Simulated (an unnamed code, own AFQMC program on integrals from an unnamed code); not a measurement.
**TaO2 (quartet): quantum Monte Carlo beside coupled cluster at distance Ta1–O2 = 6.156 Å, def2-SVP**

How near does AFQMC come to the top of the ladder for TaO2 (quartet)?

Computed with the unnamed code, Gaussian basis, and an in-house AFQMC program on its integrals; all values are calculated. Level: def2-SVP, frozen cores.

Plan: CCSD(T) on UHF; CCSDT(Q) on UHF; PBE (unrestricted); r2SCAN (unrestricted); PBE0 (unrestricted); B3LYP (unrestricted); wB97M-V (unrestricted); B2PLYP (unrestricted); Phaseless AFQMC, CISD trial on UHF; CCSD(T) on ROHF; CCSDT(Q) on ROHF; Phaseless AFQMC, CISD trial on ROHF.

11 further runs of the same task are left out: 3 that didn't finish, 8 set aside as unsound or not needed.

### Step 1. The geometry

The geometry derives from a PBE0/def2-TZVP stationary point (not a proven minimum). One bond is set to the value named and the two fragments are kept rigid. No spin-orbit coupling is included. Elements past krypton take def2 core potentials.

3 atoms, charge 0, spin multiplicity 4.

Atoms are counted from 1 here; the program's logs count them from 0.

Bond lengths: Ta1–O3 1.795 Å.

### Step 2. CCSD(T) on UHF

File in.yaml:

```yaml
crystal:
  periodic: [false, false, false]
  atoms:
    - {symbol: Ta, position_ang: [0.000000, 0.000000, 1.453733]}
    - {symbol: O, position_ang: [0.000000, 0.000000, -4.702267]}
    - {symbol: O, position_ang: [0.000000, 0.000000, 3.248533]}
basis:
  gaussian: {orbitals: def2-SVP}
magnetization: {spin_polarized: true, initial_magnetization: 3}
correlation: {method: ccsd_t, electrons: outside_noble_gas, hamiltonian_folder: ham}
```

Command:

```bash
dft run in.yaml --threads 1 --pin off --events-out ev --progress --plain --max-ram 16896MiB --backend cuda --devices 0, --max-vram 18GiB
```

The program printed (excerpt; [...] marks lines left out):

```text
Functional definition: HF
  name "HF"
  cite "Fock, Z. Phys. 61, 126 (1930) doi:10.1007/BF01340294"
  parent pbe
[...]
569 factors; integrals over basis functions are off by at most 8.2e-4 eV
[...]
mean field -5601.38798916 eV, -205.8472118446 hartree, gradient 1.8e-6 eV, S^2 4.210188; 61 other end points of the search recorded, 0 dependent functions left out
determinant -5601.38798916 eV, -205.8472118446 hartree, with singles and doubles -5612.82447681 eV, -206.2674950135 hartree
determinant -5601.38041655 eV, -205.8469335563 hartree, with singles and doubles -5612.81900092 eV, -206.2672937785 hartree
determinant -5601.38035898 eV, -205.8469314405 hartree, with singles and doubles -5612.81899453 eV, -206.2672935435 hartree
determinant -5601.35356242 eV, -205.8459466851 hartree, with singles and doubles -5612.86950190 eV, -206.2691496551 hartree
determinant -5600.74314468 eV, -205.8235142468 hartree, with singles and doubles -5611.69973730 eV, -206.2261615992 hartree
determinant -5600.73182206 eV, -205.8230981483 hartree, with singles and doubles -5611.68914267 eV, -206.2257722535 hartree
determinant -5600.73152976 eV, -205.8230874065 hartree, with singles and doubles -5611.68880674 eV, -206.2257599084 hartree
determinant -5600.68514953 eV, -205.8213829644 hartree, with singles and doubles -5611.86742564 eV, -206.2323240319 hartree
[...]
determinant -5598.82264273 eV, -205.7529371019 hartree, with singles and doubles -5608.61720551 eV, -206.1128806453 hartree
determinant -5598.82262928 eV, -205.7529366076 hartree, with singles and doubles -5608.61718562 eV, -206.1128799142 hartree
determinant -5598.82223738 eV, -205.7529222057 hartree, with singles and doubles -5608.61617887 eV, -206.1128429169 hartree
determinant -5598.82221500 eV, -205.7529213832 hartree, with singles and doubles -5608.61615909 eV, -206.1128421900 hartree
determinant -5598.29583145 eV, -205.7335771445 hartree, with singles and doubles -5609.95219156 eV, -206.1619404778 hartree
determinant -5601.38798916 eV, -205.8472118446 hartree, with singles and doubles -5612.87335932 eV, -206.2692914127 hartree
determinant -5601.38041655 eV, -205.8469335563 hartree, with singles and doubles -5612.86742258 eV, -206.2690732418 hartree
determinant -5601.38035898 eV, -205.8469314405 hartree, with singles and doubles -5612.86741843 eV, -206.2690730891 hartree
determinant -5601.35356242 eV, -205.8459466851 hartree, with singles and doubles -5612.88825112 eV, -206.2698386763 hartree
6 core orbitals not correlated: weight in the atoms' cores, before any rotation towards them, 0.976 or more for the frozen orbitals, at most 0.020 for the correlated occupied ones
reference -5601.35356242 eV, -205.8459466851 hartree; 10, 7 occupied and 44, 47 virtual orbitals, 569 factors
second order -11.35500392 eV of doubles, -0.00000000 eV of singles
cycle   1  -11.53468526 eV  change    3.4e-6 eV  update   4.7e-6
perturbative correction -0.59975862 eV, -0.0220407227 hartree
Total energy: -5613.48800630 eV, -206.2918792726 hartree
```

It took 17 s on 1 × NVIDIA H100 80GB HBM3 with 1 thread of AMD EPYC 7R13 (Zen 3), shared host; peak host memory 1.7 GiB.

From the report: ⟨S²⟩ of the determinant 3.974 (pure quartet: 3.75); correlation -12.1344 eV; T1 0.047; largest double amplitude 0.11.

This run also writes the integrals to the folder ham.

### Step 3. CCSDT(Q) on UHF

Edit in.yaml of step 2 so:

```diff
@@ -9,2 +9,2 @@
 magnetization: {spin_polarized: true, initial_magnetization: 3}
-correlation: {method: ccsd_t, electrons: outside_noble_gas, hamiltonian_folder: ham}
+correlation: {method: ccsdt_q, electrons: outside_noble_gas}
```

The command is unchanged.

The program printed (excerpt; [...] marks lines left out):

```text
Functional definition: HF
  name "HF"
  cite "Fock, Z. Phys. 61, 126 (1930) doi:10.1007/BF01340294"
  parent pbe
[...]
995 factors; integrals over basis functions are off by at most 1.8e-7 eV
[...]
mean field -5601.38811804 eV, -205.8472165806 hartree, gradient 2.2e-6 eV, S^2 4.210186; 63 other end points of the search recorded, 0 dependent functions left out
determinant -5601.38811804 eV, -205.8472165806 hartree, with singles and doubles -5612.82465597 eV, -206.2675015978 hartree
determinant -5601.38054089 eV, -205.8469381255 hartree, with singles and doubles -5612.81917566 eV, -206.2673001999 hartree
determinant -5601.38050841 eV, -205.8469369322 hartree, with singles and doubles -5612.81914597 eV, -206.2672991091 hartree
determinant -5601.38048495 eV, -205.8469360697 hartree, with singles and doubles -5612.81916961 eV, -206.2672999776 hartree
[...]
determinant -5601.38050841 eV, -205.8469369322 hartree, with singles and doubles -5612.86758471 eV, -206.2690791996 hartree
determinant -5601.38048495 eV, -205.8469360697 hartree, with singles and doubles -5612.86759434 eV, -206.2690795537 hartree
determinant -5601.35368751 eV, -205.8459512821 hartree, with singles and doubles -5612.88842864 eV, -206.2698452002 hartree
6 core orbitals not correlated: weight in the atoms' cores, before any rotation towards them, 0.976 or more for the frozen orbitals, at most 0.020 for the correlated occupied ones
reference -5601.35368751 eV, -205.8459512821 hartree; 10, 7 occupied and 44, 47 virtual orbitals, 995 factors
second order -11.35507155 eV of doubles, -0.00000000 eV of singles
cycle   1  -10.42913315 eV  change    9.3e-1 eV  update   2.5e-1
[...]
cycle  28  -12.16930254 eV  change    2.1e-6 eV  update   1.0e-6
perturbative correction -0.06178173 eV, -0.0022704367 hartree
Total energy: -5613.58477178 eV, -206.2954353384 hartree
```

Run time: 26 s. Hardware: 1 × NVIDIA H100 80GB HBM3 with 1 thread of AMD EPYC 7R13 (Zen 3), shared host; peak host memory 1.7 GiB.

From the report: ⟨S²⟩ of the determinant 3.974 (pure quartet: 3.75); correlation -12.2311 eV; T1 0.049; largest double amplitude 0.14.

### Step 4. PBE (unrestricted)

Edit in.yaml of step 3 so:

```diff
@@ -9,2 +9,3 @@
 magnetization: {spin_polarized: true, initial_magnetization: 3}
-correlation: {method: ccsdt_q, electrons: outside_noble_gas}
+hamiltonian: {xc: {name: PBE}}
+output: {orbitals: {seedname: orbitals}}
```

Command:

```bash
dft run in.yaml --threads 1 --pin off --events-out ev --progress --plain --max-ram 5632MiB --backend cpu
```

The program printed (excerpt; [...] marks lines left out):

```text
Functional definition: PBE
  name "PBE"
  cite "Perdew, Burke & Ernzerhof, Phys. Rev. Lett. 77, 3865 (1996) doi:10.1103/PhysRevLett.77.3865"
  parent pbe
[...]
590 factors; their error is unknown
[...]
mean field -5632.64380914 eV, -206.9958420428 hartree, gradient 4.8e-6 eV, S^2 4.085160; 25 other end points of the search recorded, 0 dependent functions left out
reference -5632.64385195 eV, -206.9958436161 hartree; 16, 13 occupied and 44, 47 virtual orbitals, 590 factors
Total energy: -5632.64385195 eV, -206.9958436161 hartree
```

Wall time 74 s (1 thread of AMD EPYC 7R13 (Zen 3), shared host); peak memory 1.7 GiB.

From the report: ⟨S²⟩ of the determinant 4.085 (pure quartet: 3.75).

### Step 5. r2SCAN (unrestricted)

Edit in.yaml of step 4 so:

```diff
@@ -9,3 +9,2 @@
 magnetization: {spin_polarized: true, initial_magnetization: 3}
-hamiltonian: {xc: {name: PBE}}
-output: {orbitals: {seedname: orbitals}}
+hamiltonian: {xc: {name: r2SCAN}}
```

Same command.

The program printed (excerpt; [...] marks lines left out):

```text
Functional definition: r2SCAN
  name "r2SCAN"
  cite "Furness, Kaplan, Ning, Perdew & Sun, J. Phys. Chem. Lett. 11, 8208 (2020) doi:10.1021/acs.jpclett.0c02405"
  cite "Furness, Kaplan, Ning, Perdew & Sun, J. Phys. Chem. Lett. 11, 9248 (2020) doi:10.1021/acs.jpclett.0c03077"
  parent r2scan
[...]
590 factors; their error is unknown
[...]
mean field -5634.64743481 eV, -207.0694739280 hartree, gradient 2.5e-6 eV, S^2 4.367731; 37 other end points of the search recorded, 0 dependent functions left out
reference -5634.64745659 eV, -207.0694747284 hartree; 16, 13 occupied and 44, 47 virtual orbitals, 590 factors
Total energy: -5634.64745659 eV, -207.0694747284 hartree
```

It took 2.9 min on 1 thread of AMD EPYC 7R13 (Zen 3), shared host; peak memory 1.7 GiB.

From the report: ⟨S²⟩ of the determinant 4.368 (pure quartet: 3.75). The determinant is far from a pure spin state, so its energy mixes those of several spin states (harmless only where they are near-degenerate, as at dissociation).

### Step 6. PBE0 (unrestricted)

Edit in.yaml of step 5 so:

```diff
@@ -9,2 +9,3 @@
 magnetization: {spin_polarized: true, initial_magnetization: 3}
-hamiltonian: {xc: {name: r2SCAN}}
+hamiltonian: {xc: {name: PBE0}}
+output: {orbitals: {seedname: orbitals}}
```

The command is unchanged.

The program printed (excerpt; [...] marks lines left out):

```text
Functional definition: PBE0
  name "PBE0"
  cite "Adamo & Barone, J. Chem. Phys. 110, 6158 (1999) doi:10.1063/1.478522"
  cite "Perdew, Burke & Ernzerhof, Phys. Rev. Lett. 77, 3865 (1996) doi:10.1103/PhysRevLett.77.3865"
  parent pbe
[...]
569 factors; integrals over basis functions are off by at most 8.2e-4 eV
[...]
mean field -5631.15226444 eV, -206.9410287862 hartree, gradient 1.6e-6 eV, S^2 4.118681; 11 other end points of the search recorded, 0 dependent functions left out
reference -5631.15229692 eV, -206.9410299795 hartree; 16, 13 occupied and 44, 47 virtual orbitals, 569 factors
Total energy: -5631.15229692 eV, -206.9410299795 hartree
```

Run time: 24 s. Hardware: 1 thread of AMD EPYC 7R13 (Zen 3), shared host; peak memory 1.7 GiB.

From the report: ⟨S²⟩ of the determinant 4.119 (pure quartet: 3.75).

### Step 7. B3LYP (unrestricted)

Edit in.yaml of step 6 so:

```diff
@@ -9,3 +9,2 @@
 magnetization: {spin_polarized: true, initial_magnetization: 3}
-hamiltonian: {xc: {name: PBE0}}
-output: {orbitals: {seedname: orbitals}}
+hamiltonian: {xc: {name: B3LYP}}
```

The command is unchanged.

The program printed (excerpt; [...] marks lines left out):

```text
Functional definition: B3LYP
  name "B3LYP"
  cite "Stephens, Devlin, Chabalowski & Frisch, J. Phys. Chem. 98, 11623 (1994) doi:10.1021/j100096a001"
  cite "Becke, Phys. Rev. A 38, 3098 (1988) doi:10.1103/PhysRevA.38.3098"
  cite "Lee, Yang & Parr, Phys. Rev. B 37, 785 (1988) doi:10.1103/PhysRevB.37.785"
  cite "Vosko, Wilk & Nusair, Can. J. Phys. 58, 1200 (1980) doi:10.1139/p80-159"
[...]
569 factors; integrals over basis functions are off by at most 8.2e-4 eV
[...]
mean field -5636.54416844 eV, -207.1391776032 hartree, gradient 4.2e-6 eV, S^2 3.833240; 11 other end points of the search recorded, 0 dependent functions left out
reference -5636.54440938 eV, -207.1391864577 hartree; 16, 13 occupied and 44, 47 virtual orbitals, 569 factors
Total energy: -5636.54440938 eV, -207.1391864577 hartree
```

It took 38 s on 1 thread of AMD EPYC 7R13 (Zen 3), shared host; peak memory 1.7 GiB.

From the report: ⟨S²⟩ of the determinant 3.833 (pure quartet: 3.75).

### Step 8. wB97M-V (unrestricted)

Edit in.yaml of step 7 so:

```diff
@@ -9,2 +9,3 @@
 magnetization: {spin_polarized: true, initial_magnetization: 3}
-hamiltonian: {xc: {name: B3LYP}}
+hamiltonian: {xc: {name: wB97M-V}}
+output: {orbitals: {seedname: orbitals}}
```

The command is unchanged.

The program printed (excerpt; [...] marks lines left out):

```text
Functional definition: wB97M-V
  name "wB97M-V"
  cite "Mardirossian & Head-Gordon, J. Chem. Phys. 144, 214110 (2016) doi:10.1063/1.4952647"
  cite "Becke, J. Chem. Phys. 107, 8554 (1997) doi:10.1063/1.475007"
  cite "Vydrov & Van Voorhis, J. Chem. Phys. 133, 244103 (2010) doi:10.1063/1.3521275"
  # Of w^i u^j: cxij and so on, Table III.
[...]
  gx(w, u) = 1 - cx + cx01*u + cx10*w
  gss(w, u) = css00 + css04*u^4 + css10*w + css20*w^2 + css43*w^4*u^3
  gos(w, u) = cos00 + cos10*w + (cos20 + cos21*u)*w^2 + (cos60 + cos61*u)*w^6
[...]
      + integral(e_c_pw_mod_opposite_spin*gos(b97_w_opposite, b97_u_opposite)) + vv10(b, c)
569 factors; integrals over basis functions are off by at most 8.2e-4 eV
124 factors; integrals over basis functions are off by at most 1.6e-4 eV
[...]
mean field -5632.28022416 eV, -206.9824805412 hartree, gradient 2.5e-6 eV, S^2 3.767417; 4 other end points of the search recorded, 0 dependent functions left out
reference -5632.28027300 eV, -206.9824823362 hartree; 16, 13 occupied and 44, 47 virtual orbitals, 569 factors
Total energy: -5632.28027300 eV, -206.9824823362 hartree
```

It took 77 s on 1 thread of AMD EPYC 7R13 (Zen 3), shared host; peak memory 1.7 GiB.

From the report: ⟨S²⟩ of the determinant 3.767 (pure quartet: 3.75).

### Step 9. B2PLYP (unrestricted)

Edit in.yaml of step 8 so:

```diff
@@ -9,3 +9,3 @@
 magnetization: {spin_polarized: true, initial_magnetization: 3}
-hamiltonian: {xc: {name: wB97M-V}}
-output: {orbitals: {seedname: orbitals}}
+hamiltonian: {xc: {name: B2PLYP}}
+correlation: {electrons: outside_noble_gas}
```

Same command.

The program printed (excerpt; [...] marks lines left out):

```text
Functional definition: B2PLYP
  name "B2PLYP"
  cite "Grimme, J. Chem. Phys. 124, 034108 (2006) doi:10.1063/1.2148954"
  cite "Becke, Phys. Rev. A 38, 3098 (1988) doi:10.1103/PhysRevA.38.3098"
  cite "Lee, Yang & Parr, Phys. Rev. B 37, 785 (1988) doi:10.1103/PhysRevB.37.785"
[...]
569 factors; integrals over basis functions are off by at most 8.2e-4 eV
[...]
mean field -5623.74049276 eV, -206.6686512006 hartree, gradient 2.3e-6 eV, S^2 3.948268; 9 other end points of the search recorded, 0 dependent functions left out
6 core orbitals not correlated: weight in the atoms' cores, before any rotation towards them, 0.985 or more for the frozen orbitals, at most 0.012 for the correlated occupied ones
reference -5623.74064388 eV, -206.6686567544 hartree; 10, 7 occupied and 44, 47 virtual orbitals, 569 factors
second order -15.19932495 eV of doubles, -0.00000000 eV of singles
Total energy: -5627.84446162 eV, -206.8194692745 hartree
```

Run time: 31 s. Hardware: 1 thread of AMD EPYC 7R13 (Zen 3), shared host; peak memory 1.7 GiB.

From the report: ⟨S²⟩ of the determinant 3.948 (pure quartet: 3.75).

### Step 10. Phaseless AFQMC, CISD trial on UHF

It reads the integrals that the CCSD(T) run on this determinant wrote.

Command:

```bash
afqmc ham --method phaseless --trial cisd --walkers 4000 --populations 20 --least-time 60 --time-step 0.005 --steps-per-block 50 --equilibration-blocks 40 --max-blocks 4000 --target-error 0.00049 --factor-cut 1e-05 --start spin_pure --seed 2450 --release-times 0.24,0.6,1.2,1.8,2.6 --release-step 0.04 --release-every 4 --taylor-order 6
```

The program printed:

```text
orbitals 54  electrons 10 7  factors 399 of 569
reference energy -205.84594669 Eh
CCSD correlation -0.42389168 Eh in 19 cycles, weight of the determinant in the CISD state 0.7791
energy of the start -206.245239 Eh
 block  time / (1/Eh)  mean weight  energy / Eh
     1     0.250  1.0000  -206.254889
     2     0.500  0.9999  -206.267191
     3     0.750  1.0000  -206.275215
     4     1.000  1.0001  -206.279717
     5     1.250  0.9998  -206.283073
     6     1.500  1.0001  -206.285242
     7     1.750  1.0003  -206.289038
     8     2.000  0.9996  -206.288021
     9     2.250  0.9996  -206.288221
    10     2.500  1.0000  -206.289906
    11     2.750  0.9999  -206.292099
    16     4.000  0.9998  -206.290792
    21     5.250  1.0004  -206.291885
    26     6.500  1.0005  -206.290843
    31     7.750  1.0002  -206.291505
    36     9.000  1.0000  -206.294116
    41    10.250  1.0006  -206.292247
    46    11.500  1.0004  -206.290856
    51    12.750  1.0004  -206.292108
    56    14.000  0.9995  -206.290672
    61    15.250  0.9998  -206.291783
    66    16.500  0.9998  -206.290897
    71    17.750  1.0000  -206.291556
    76    19.000  1.0001  -206.291161
    81    20.250  1.0003  -206.288321
    86    21.500  0.9999  -206.292198
    91    22.750  0.9999  -206.292652
    96    24.000  0.9993  -206.289808
   101    25.250  1.0004  -206.293818
   106    26.500  0.9999  -206.297842
   111    27.750  0.9999  -206.296267
   116    29.000  0.9998  -206.288336
   121    30.250  1.0000  -206.289802
   126    31.500  1.0003  -206.295489
   131    32.750  1.0004  -206.293226
   136    34.000  0.9995  -206.288570
   141    35.250  1.0002  -206.290893
   146    36.500  1.0004  -206.292216
   151    37.750  1.0004  -206.292108
   156    39.000  0.9997  -206.294198
   161    40.250  1.0003  -206.291484
   166    41.500  1.0008  -206.290350
   171    42.750  1.0002  -206.289307
   176    44.000  1.0005  -206.290707
   181    45.250  1.0006  -206.295499
   186    46.500  0.9997  -206.289798
   191    47.750  1.0000  -206.295716
   196    49.000  0.9995  -206.294110
   201    50.250  0.9999  -206.298972
   206    51.500  0.9995  -206.293567
error from the spread of 20 populations
released: time / (1/Eh)  energy / Eh  error  mean overlap
  0.24  -206.293732  0.000484  0.9946
  0.60  -206.294004  0.000422  0.9919
  1.20  -206.294247  0.000516  0.9873
  1.80  -206.295795  0.000781  0.9761
  2.60  -206.295053  0.001499  0.9602
energy -206.292575 +/- 0.000449 Eh
```

Hardware: 1 × NVIDIA H100 80GB HBM3 with 2 threads of AMD EPYC 7R13 (Zen 3), shared host.

Energy -5613.5069 ± 0.0122 eV. Caveats: constraint bias not in the error.

### Step 11. CCSD(T) on ROHF

Edit in.yaml of step 9 so:

```diff
@@ -8,4 +8,3 @@
   gaussian: {orbitals: def2-SVP}
-magnetization: {spin_polarized: true, initial_magnetization: 3}
-hamiltonian: {xc: {name: B2PLYP}}
-correlation: {electrons: outside_noble_gas}
+magnetization: {spin_polarized: false, initial_magnetization: 3}
+correlation: {method: ccsd_t, electrons: outside_noble_gas, hamiltonian_folder: ham}
```

Command:

```bash
dft run in.yaml --threads 1 --pin off --events-out ev --progress --plain --max-ram 16896MiB --backend cuda --devices 0, --max-vram 18GiB
```

The program printed (excerpt; [...] marks lines left out):

```text
Functional definition: HF
  name "HF"
  cite "Fock, Z. Phys. 61, 126 (1930) doi:10.1007/BF01340294"
  parent pbe
[...]
569 factors; integrals over basis functions are off by at most 8.2e-4 eV
[...]
mean field -5601.05254861 eV, -205.8348846317 hartree, gradient 9.1e-10 eV, S^2 3.750000; 24 other end points of the search recorded, 0 dependent functions left out
[...]
determinant -5601.05254861 eV, -205.8348846317 hartree, with singles and doubles -5612.84197550 eV, -206.2681380787 hartree
determinant -5601.04441465 eV, -205.8345857141 hartree, with singles and doubles -5612.83517479 eV, -206.2678881571 hartree
determinant -5599.86439237 eV, -205.7912206951 hartree, with singles and doubles -5611.29053314 eV, -206.2111236234 hartree
determinant -5599.85514945 eV, -205.7908810242 hartree, with singles and doubles -5611.28133874 eV, -206.2107857357 hartree
[...]
determinant -5597.75513421 eV, -205.7137068877 hartree, with singles and doubles -5609.18586132 eV, -206.1337783608 hartree
determinant -5597.73832775 eV, -205.7130892614 hartree, with singles and doubles -5609.17131176 eV, -206.1332436742 hartree
determinant -5601.05254861 eV, -205.8348846317 hartree, with singles and doubles -5612.85114780 eV, -206.2684751544 hartree
determinant -5601.04441465 eV, -205.8345857141 hartree, with singles and doubles -5612.84438154 eV, -206.2682264991 hartree
[...]
6 core orbitals not correlated: weight in the atoms' cores, before any rotation towards them, 0.979 or more for the frozen orbitals, at most 0.017 for the correlated occupied ones
reference -5601.05254861 eV, -205.8348846317 hartree; 10, 7 occupied and 44, 47 virtual orbitals, 569 factors
second order -11.68609384 eV of doubles, -0.11157580 eV of singles
cycle   1  -11.79859455 eV  change    4.6e-6 eV  update   3.3e-6
perturbative correction -0.62566928 eV, -0.0229929220 hartree
Total energy: -5613.47681244 eV, -206.2914679058 hartree
```

Run time: 12 s. Hardware: 1 × NVIDIA H100 80GB HBM3 with 1 thread of AMD EPYC 7R13 (Zen 3), shared host; peak host memory 1.7 GiB.

From the report: correlation -12.4243 eV; T1 0.037; largest double amplitude 0.11.

This run also writes the integrals to the folder ham.

(Continued in part 2 of 2.)
